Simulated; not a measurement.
**GaPNH+ (doublet): correlated methods under varied settings**

Aim: run GaPNH+ (doublet) at one geometry under a spread of methods and options, and see what each costs and gives.

The runs use an electronic-structure code, Gaussian basis; the settings change from run to run.

16 further runs of the same task are left out: 10 that didn't finish, 6 set aside as unsound or not needed.

### Step 1. The geometry

The geometry is a PBE0/def2-TZVP stationary point (not a proven minimum) of the parent state, kept for this charge and spin. No spin-orbit coupling is included. The filled d shell of Ga may be among the frozen orbitals whatever the setting's name suggests; the logs give the count.

4 atoms, charge 1, spin multiplicity 2.

Atoms are counted from 1 here; the program's logs count them from 0.

Bond lengths: N1–Ga2 1.742 Å, N1–H4 1.022 Å, Ga2–P3 2.164 Å. Angles: Ga2–N1–H4 114.1°, N1–Ga2–P3 171.3°.

### Step 2. HF/cc-pVDZ

Contents of in.yaml:

```yaml
crystal:
  periodic: [false, false, false]
  atoms:
    - {symbol: N, position_ang: [-0.000001, -0.314819, 1.272006]}
    - {symbol: Ga, position_ang: [-0.000063, -0.094150, -0.455975]}
    - {symbol: P, position_ang: [-0.000017, -0.148689, -2.619423]}
    - {symbol: H, position_ang: [0.000080, 0.557658, 1.803392]}
basis:
  gaussian: {orbitals: cc-pVDZ}
total_charge: 1
magnetization: {spin_polarized: false, initial_magnetization: 1}
hamiltonian: {xc: hf}
scf: {lower_state_search: light}
output: {forces: true, orbitals: {seedname: orbitals}}
```

The run is started by

```sh
$ dft run in.yaml --threads 1 --pin off --events-out ev --progress --plain --max-ram 2393MiB
```

Output, shortened:

```text
Functional definition: HF
  name "HF"
  cite "Fock, Z. Phys. 61, 126 (1930) doi:10.1007/BF01340294"
  parent pbe
[...]
696 factors; integrals over basis functions are off by at most 9.7e-4 eV
[...]
mean field -63092.37925439 eV, -2318.6021720484 hartree, gradient 9.6e-8 eV, S^2 0.750000; 5 other end points of the search recorded, 0 dependent functions left out
[...]
reference -63092.37925439 eV, -2318.6021720484 hartree; 27, 26 occupied and 37, 38 virtual orbitals, 696 factors
Total energy: -63092.37925439 eV, -2318.6021720484 hartree
Atom 0 at    -0.000001    -0.314819     1.272006 Å, force     0.000076     0.342903     2.213038 eV/Å
Atom 1 at    -0.000063    -0.094150    -0.455975 Å, force    -0.000045     0.031535    -0.740097 eV/Å
Atom 2 at    -0.000017    -0.148689    -2.619423 Å, force    -0.000009    -0.018703    -1.808859 eV/Å
Atom 3 at     0.000080     0.557658     1.803392 Å, force    -0.000022    -0.355735     0.335918 eV/Å
Dipole moment:    -0.000003     0.348158    -0.087079 e Å
```

Run time: 9.5 s. Hardware: 1 thread of Arm Neoverse V1, shared host.

### Step 3. BCCD(T) on ROHF/cc-pVDZ

in.yaml, as its differences from that of step 2:

```diff
@@ -11,4 +11,5 @@
 magnetization: {spin_polarized: false, initial_magnetization: 1}
-hamiltonian: {xc: hf}
-scf: {lower_state_search: light}
-output: {forces: true, orbitals: {seedname: orbitals}}
+correlation: {method: bccd_t, electrons: outside_noble_gas}
+accuracy: high
+scf: {lower_state_search: off}
+output: {forces: true}
```

Same command.

Output, shortened:

```text
Functional definition: HF
  name "HF"
  cite "Fock, Z. Phys. 61, 126 (1930) doi:10.1007/BF01340294"
  parent pbe
[...]
1325 factors; integrals over basis functions are off by at most 4.4e-9 eV
[...]
mean field -63092.37954497 eV, -2318.6021827269 hartree, gradient 1.6e-8 eV, S^2 0.750000; 0 other end points of the search recorded, 0 dependent functions left out
20 core orbitals not correlated: weight in the atoms' cores, before any rotation towards them, 0.921 or more for the frozen orbitals, at most 0.074 for the correlated occupied ones
reference -63092.37954497 eV, -2318.6021827269 hartree; 7, 6 occupied and 37, 38 virtual orbitals, 1325 factors
second order -7.01863103 eV of doubles, -0.06981169 eV of singles
cycle   1  -7.83727018 eV  change   -7.5e-1 eV  update   9.6e-2
[...]
cycle  88  -8.27264121 eV  change  -5.8e-10 eV  update   1.5e-9
perturbative correction -0.34273634 eV, -0.0125953280 hartree
[...]
Total energy: -63100.99492252 eV, -2318.9187920120 hartree
Atom 0 at    -0.000001    -0.314819     1.272006 Å, force     0.000036    -0.550221     2.173786 eV/Å
Atom 1 at    -0.000063    -0.094150    -0.455975 Å, force    -0.000094     0.193416    -0.860337 eV/Å
Atom 2 at    -0.000017    -0.148689    -2.619423 Å, force     0.000009    -0.067514    -2.109140 eV/Å
Atom 3 at     0.000080     0.557658     1.803392 Å, force     0.000049     0.424318     0.795691 eV/Å
Dipole moment:     0.000003     0.275558    -0.134252 e Å
Checks for a lower state left out: starts, cluster_reference, orbital_swaps, neighbouring_geometries, increment
```

Wall time 68 s (1 thread of Arm Neoverse V1, shared host); peak memory 0.49 GiB.

From the report: correlation -8.6154 eV; largest double amplitude 0.20.

### Step 4. CCSD(T) on ROHF/cc-pVDZ

in.yaml, as its differences from that of step 3:

```diff
@@ -8,8 +8,7 @@
 basis:
-  gaussian: {orbitals: cc-pVDZ}
+  gaussian: {orbitals: cc-pVDZ, point_charges: [{charge: 1.00, position_ang: [3.009, 0.676, -0.673]}]}
 total_charge: 1
 magnetization: {spin_polarized: false, initial_magnetization: 1}
-correlation: {method: bccd_t, electrons: outside_noble_gas}
+correlation: {method: ccsd_t, electrons: outside_noble_gas}
 accuracy: high
 scf: {lower_state_search: off}
-output: {forces: true}
```

The command is unchanged.

Output, shortened:

```text
Functional definition: HF
  name "HF"
  cite "Fock, Z. Phys. 61, 126 (1930) doi:10.1007/BF01340294"
  parent pbe
[...]
1325 factors; integrals over basis functions are off by at most 4.4e-9 eV
[...]
mean field -63088.46230336 eV, -2318.4582267529 hartree, gradient 2.7e-8 eV, S^2 0.750000; 0 other end points of the search recorded, 0 dependent functions left out
20 core orbitals not correlated: weight in the atoms' cores, before any rotation towards them, 0.926 or more for the frozen orbitals, at most 0.068 for the correlated occupied ones
reference -63088.46230336 eV, -2318.4582267529 hartree; 7, 6 occupied and 37, 38 virtual orbitals, 1325 factors
second order -7.13924318 eV of doubles, -0.06941960 eV of singles
cycle   1  -7.90625348 eV  change   -7.0e-1 eV  update   1.0e-1
[...]
cycle 124  -8.41331888 eV  change  -2.3e-11 eV  update   1.6e-9
perturbative correction -0.33564331 eV, -0.0123346640 hartree
Total energy: -63097.21126554 eV, -2318.7797451828 hartree
Checks for a lower state left out: stability, starts, cluster_reference, orbital_swaps, neighbouring_geometries, increment
```

Wall time 22 s (1 thread of Arm Neoverse V1, shared host).

From the report: correlation -8.7490 eV; T1 0.048; largest double amplitude 0.14.

### Step 5. BCCD on ROHF/STO-3G

in.yaml, as its differences from that of step 4:

```diff
@@ -8,7 +8,6 @@
 basis:
-  gaussian: {orbitals: cc-pVDZ, point_charges: [{charge: 1.00, position_ang: [3.009, 0.676, -0.673]}]}
+  gaussian: {orbitals: STO-3G}
 total_charge: 1
 magnetization: {spin_polarized: false, initial_magnetization: 1}
-correlation: {method: ccsd_t, electrons: outside_noble_gas}
-accuracy: high
+correlation: {method: bccd, electrons: outside_noble_gas}
 scf: {lower_state_search: off}
```

Launched as before.

Output, shortened:

```text
Functional definition: HF
  name "HF"
  cite "Fock, Z. Phys. 61, 126 (1930) doi:10.1007/BF01340294"
  parent pbe
[...]
353 factors; integrals over basis functions are off by at most 6.0e-5 eV
[...]
mean field -62363.91107399 eV, -2291.8314601920 hartree, gradient 1.5e-6 eV, S^2 0.750000; 0 other end points of the search recorded, 0 dependent functions left out
20 core orbitals not correlated, not the lowest: weight in the atoms' cores, before any rotation towards them, 0.294 or more for the frozen orbitals, at most 0.246 for the correlated occupied ones
reference -62363.91107399 eV, -2291.8314601920 hartree; 7, 6 occupied and 6, 7 virtual orbitals, 353 factors
second order -4.02772104 eV of doubles, -0.01164750 eV of singles
cycle   1  -4.21745535 eV  change   -5.8e-1 eV  update   1.5e-1
[...]
cycle  28  -4.98836687 eV  change   -4.2e-6 eV  update   7.1e-6
WARN: these amplitudes may be one of several solutions (largest doubles amplitude 0.21, level shift 1.67 eV)
Total energy: -62368.89944086 eV, -2292.0147792933 hartree
Checks for a lower state left out: stability, starts, cluster_reference, orbital_swaps, neighbouring_geometries, increment
```

Run time: 0.42 s. Hardware: 1 thread of Arm Neoverse V1, shared host.

From the report: correlation -4.9884 eV; largest double amplitude 0.21. The report flags that the cluster equations may have other roots.

### Step 6. BCCD(T) on UHF/def2-SVP

Contents of in.yaml:

```yaml
crystal:
  periodic: [false, false, false]
  atoms:
    - {symbol: N, position_ang: [-0.000001, -0.314819, 1.272006]}
    - {symbol: Ga, position_ang: [-0.000063, -0.094150, -0.455975]}
    - {symbol: P, position_ang: [-0.000017, -0.148689, -2.619423]}
    - {symbol: H, position_ang: [0.000080, 0.557658, 1.803392]}
basis:
  gaussian: {orbitals: def2-SVP}
total_charge: 1
magnetization: {spin_polarized: true, initial_magnetization: 1}
hamiltonian: {pseudopotentials: {relativity: scalar}}
correlation: {method: bccd_t, electrons: outside_noble_gas}
output: {forces: true}
```

Launched as before.

Output, shortened:

```text
Functional definition: HF
  name "HF"
  cite "Fock, Z. Phys. 61, 126 (1930) doi:10.1007/BF01340294"
  parent pbe
[...]
672 factors; integrals over basis functions are off by at most 1.0e-3 eV
[...]
mean field -63514.38672389 eV, -2334.1106605053 hartree, gradient 2.1e-6 eV, S^2 1.769617; 28 other end points of the search recorded, 0 dependent functions left out
determinant -63514.38672389 eV, -2334.1106605053 hartree, with singles and doubles -63522.00224433 eV, -2334.3905257195 hartree
determinant -63513.91431854 eV, -2334.0932999289 hartree, with singles and doubles -63521.58114313 eV, -2334.3750505357 hartree
determinant -63513.86849616 eV, -2334.0916159876 hartree, with singles and doubles -63521.48927101 eV, -2334.3716742979 hartree
determinant -63513.54616940 eV, -2334.0797706977 hartree, with singles and doubles -63521.19679916 eV, -2334.3609261554 hartree
[...]
reference -63514.38672389 eV, -2334.1106605053 hartree; 7, 6 occupied and 42, 43 virtual orbitals, 672 factors
second order -6.59892577 eV of doubles, -0.00000000 eV of singles
cycle   1  -7.59576648 eV  change    2.3e-2 eV  update   1.0e-2
[...]
cycle  19  -7.59658638 eV  change    8.0e-8 eV  update   3.4e-7
perturbative correction -0.26743805 eV, -0.0098281671 hartree
[...]
Total energy: -63522.25074832 eV, -2334.3996580728 hartree
Relativity: scalar
Atom 0 at    -0.000001    -0.314819     1.272006 Å, force     0.000032    -0.438756     2.000043 eV/Å
Atom 1 at    -0.000063    -0.094150    -0.455975 Å, force    -0.000072     0.177799    -0.650764 eV/Å
Atom 2 at    -0.000017    -0.148689    -2.619423 Å, force     0.000005    -0.059554    -2.004180 eV/Å
Atom 3 at     0.000080     0.557658     1.803392 Å, force     0.000035     0.320511     0.654902 eV/Å
Dipole moment:    -0.000002     0.311779    -0.038818 e Å
```

Wall time 82 s (1 thread of Arm Neoverse V1, shared host); peak memory 0.35 GiB.

From the report: ⟨S²⟩ of the determinant 1.770 (pure doublet: 0.75); correlation -7.8640 eV; largest double amplitude 0.03. The determinant is far from a pure spin state, so its energy mixes those of several spin states (harmless only where they are near-degenerate, as at dissociation).

### Step 7. BCCD on UHF/STO-3G

in.yaml, as its differences from that of step 6:

```diff
@@ -8,7 +8,6 @@
 basis:
-  gaussian: {orbitals: def2-SVP}
+  gaussian: {orbitals: STO-3G}
 total_charge: 1
 magnetization: {spin_polarized: true, initial_magnetization: 1}
-hamiltonian: {pseudopotentials: {relativity: scalar}}
-correlation: {method: bccd_t, electrons: outside_noble_gas}
-output: {forces: true}
+correlation: {method: bccd, electrons: outside_noble_gas}
+accuracy: high
```

Launched as before.

Output, shortened:

```text
Functional definition: HF
  name "HF"
  cite "Fock, Z. Phys. 61, 126 (1930) doi:10.1007/BF01340294"
  parent pbe
[...]
510 factors; integrals over basis functions are off by at most 2.7e-8 eV
[...]
mean field -62368.53238880 eV, -2292.0012903788 hartree, gradient 2.6e-8 eV, S^2 2.826597; 26 other end points of the search recorded, 0 dependent functions left out
determinant -62368.53238880 eV, -2292.0012903788 hartree, with singles and doubles -62371.55535954 eV, -2292.1123825046 hartree
determinant -62368.52998691 eV, -2292.0012021109 hartree, with singles and doubles -62371.53123389 eV, -2292.1114959032 hartree
determinant -62368.43012836 eV, -2291.9975323770 hartree, with singles and doubles -62371.46119937 eV, -2292.1089221822 hartree
determinant -62368.36628085 eV, -2291.9951860240 hartree, with singles and doubles -62371.45442096 eV, -2292.1086730802 hartree
[...]
determinant -62368.52998691 eV, -2292.0012021109 hartree, with singles and doubles -62371.55792174 eV, -2292.1124766636 hartree
determinant -62368.43012836 eV, -2291.9975323770 hartree, with singles and doubles -62371.47477343 eV, -2292.1094210195 hartree
determinant -62368.36628085 eV, -2291.9951860240 hartree, with singles and doubles -62371.48515985 eV, -2292.1098027135 hartree
20 core orbitals not correlated, not the lowest: weight in the atoms' cores, before any rotation towards them, 0.068 or more for the frozen orbitals, at most 0.382 for the correlated occupied ones
reference -62368.53238880 eV, -2292.0012903788 hartree; 7, 6 occupied and 6, 7 virtual orbitals, 510 factors
second order -1.85286358 eV of doubles, -0.00000000 eV of singles
cycle   1  -3.01965861 eV  change    2.1e-2 eV  update   5.6e-2
[...]
cycle  31  -2.99079477 eV  change   3.6e-10 eV  update  8.9e-10
WARN: the results are in doubt because among natural orbitals full CI differs from the method by -0.150 eV
Total energy: -62371.52318357 eV, -2292.1112000593 hartree
In doubt: among natural orbitals full CI differs from the method by -0.150 eV
```

Wall time 20 s (1 thread of Arm Neoverse V1, shared host).

From the report: ⟨S²⟩ of the determinant 2.827 (pure doublet: 0.75); correlation -2.9908 eV; largest double amplitude 0.10. The determinant is far from a pure spin state, so its energy mixes those of several spin states (harmless only where they are near-degenerate, as at dissociation). Mind the lines of doubt at the end of the log.

### Step 8. The runs in one table

 † marks a result that the program doubts.

| level | correlated | functions | energy (eV) | time |
| --- | --- | --- | --- | --- |
| HF/cc-pVDZ |  | 64 | -63092.3793 | 9.5 s |
| BCCD(T) on ROHF/cc-pVDZ | outside noble gas | 64 | -63100.9949 | 68 s |
| CCSD(T) on ROHF/cc-pVDZ (beside a point charge) | outside noble gas | 64 | -63097.2113 | 22 s |
| BCCD on ROHF/STO-3G † | outside noble gas | 33 | -62368.8994 | 0.42 s |
| BCCD(T) on UHF/def2-SVP (relativity set) | outside noble gas | 69 | -63522.2507 | 82 s |
| BCCD on UHF/STO-3G † | outside noble gas | 33 | -62371.5232 | 20 s |

### Step 9. Summary of results

```
quantity                                           value
    runs                                               6
quickest                   BCCD on ROHF/STO-3G †, 0.42 s
 slowest  BCCD(T) on UHF/def2-SVP (relativity set), 82 s
```

**Reading.** Total energies in different bases, with other cores or another treatment of relativity can't be set against each other. BCCD(T) on UHF/def2-SVP (relativity set) took 194 times as long as BCCD on ROHF/STO-3G †; the jobs differ in more than the method.
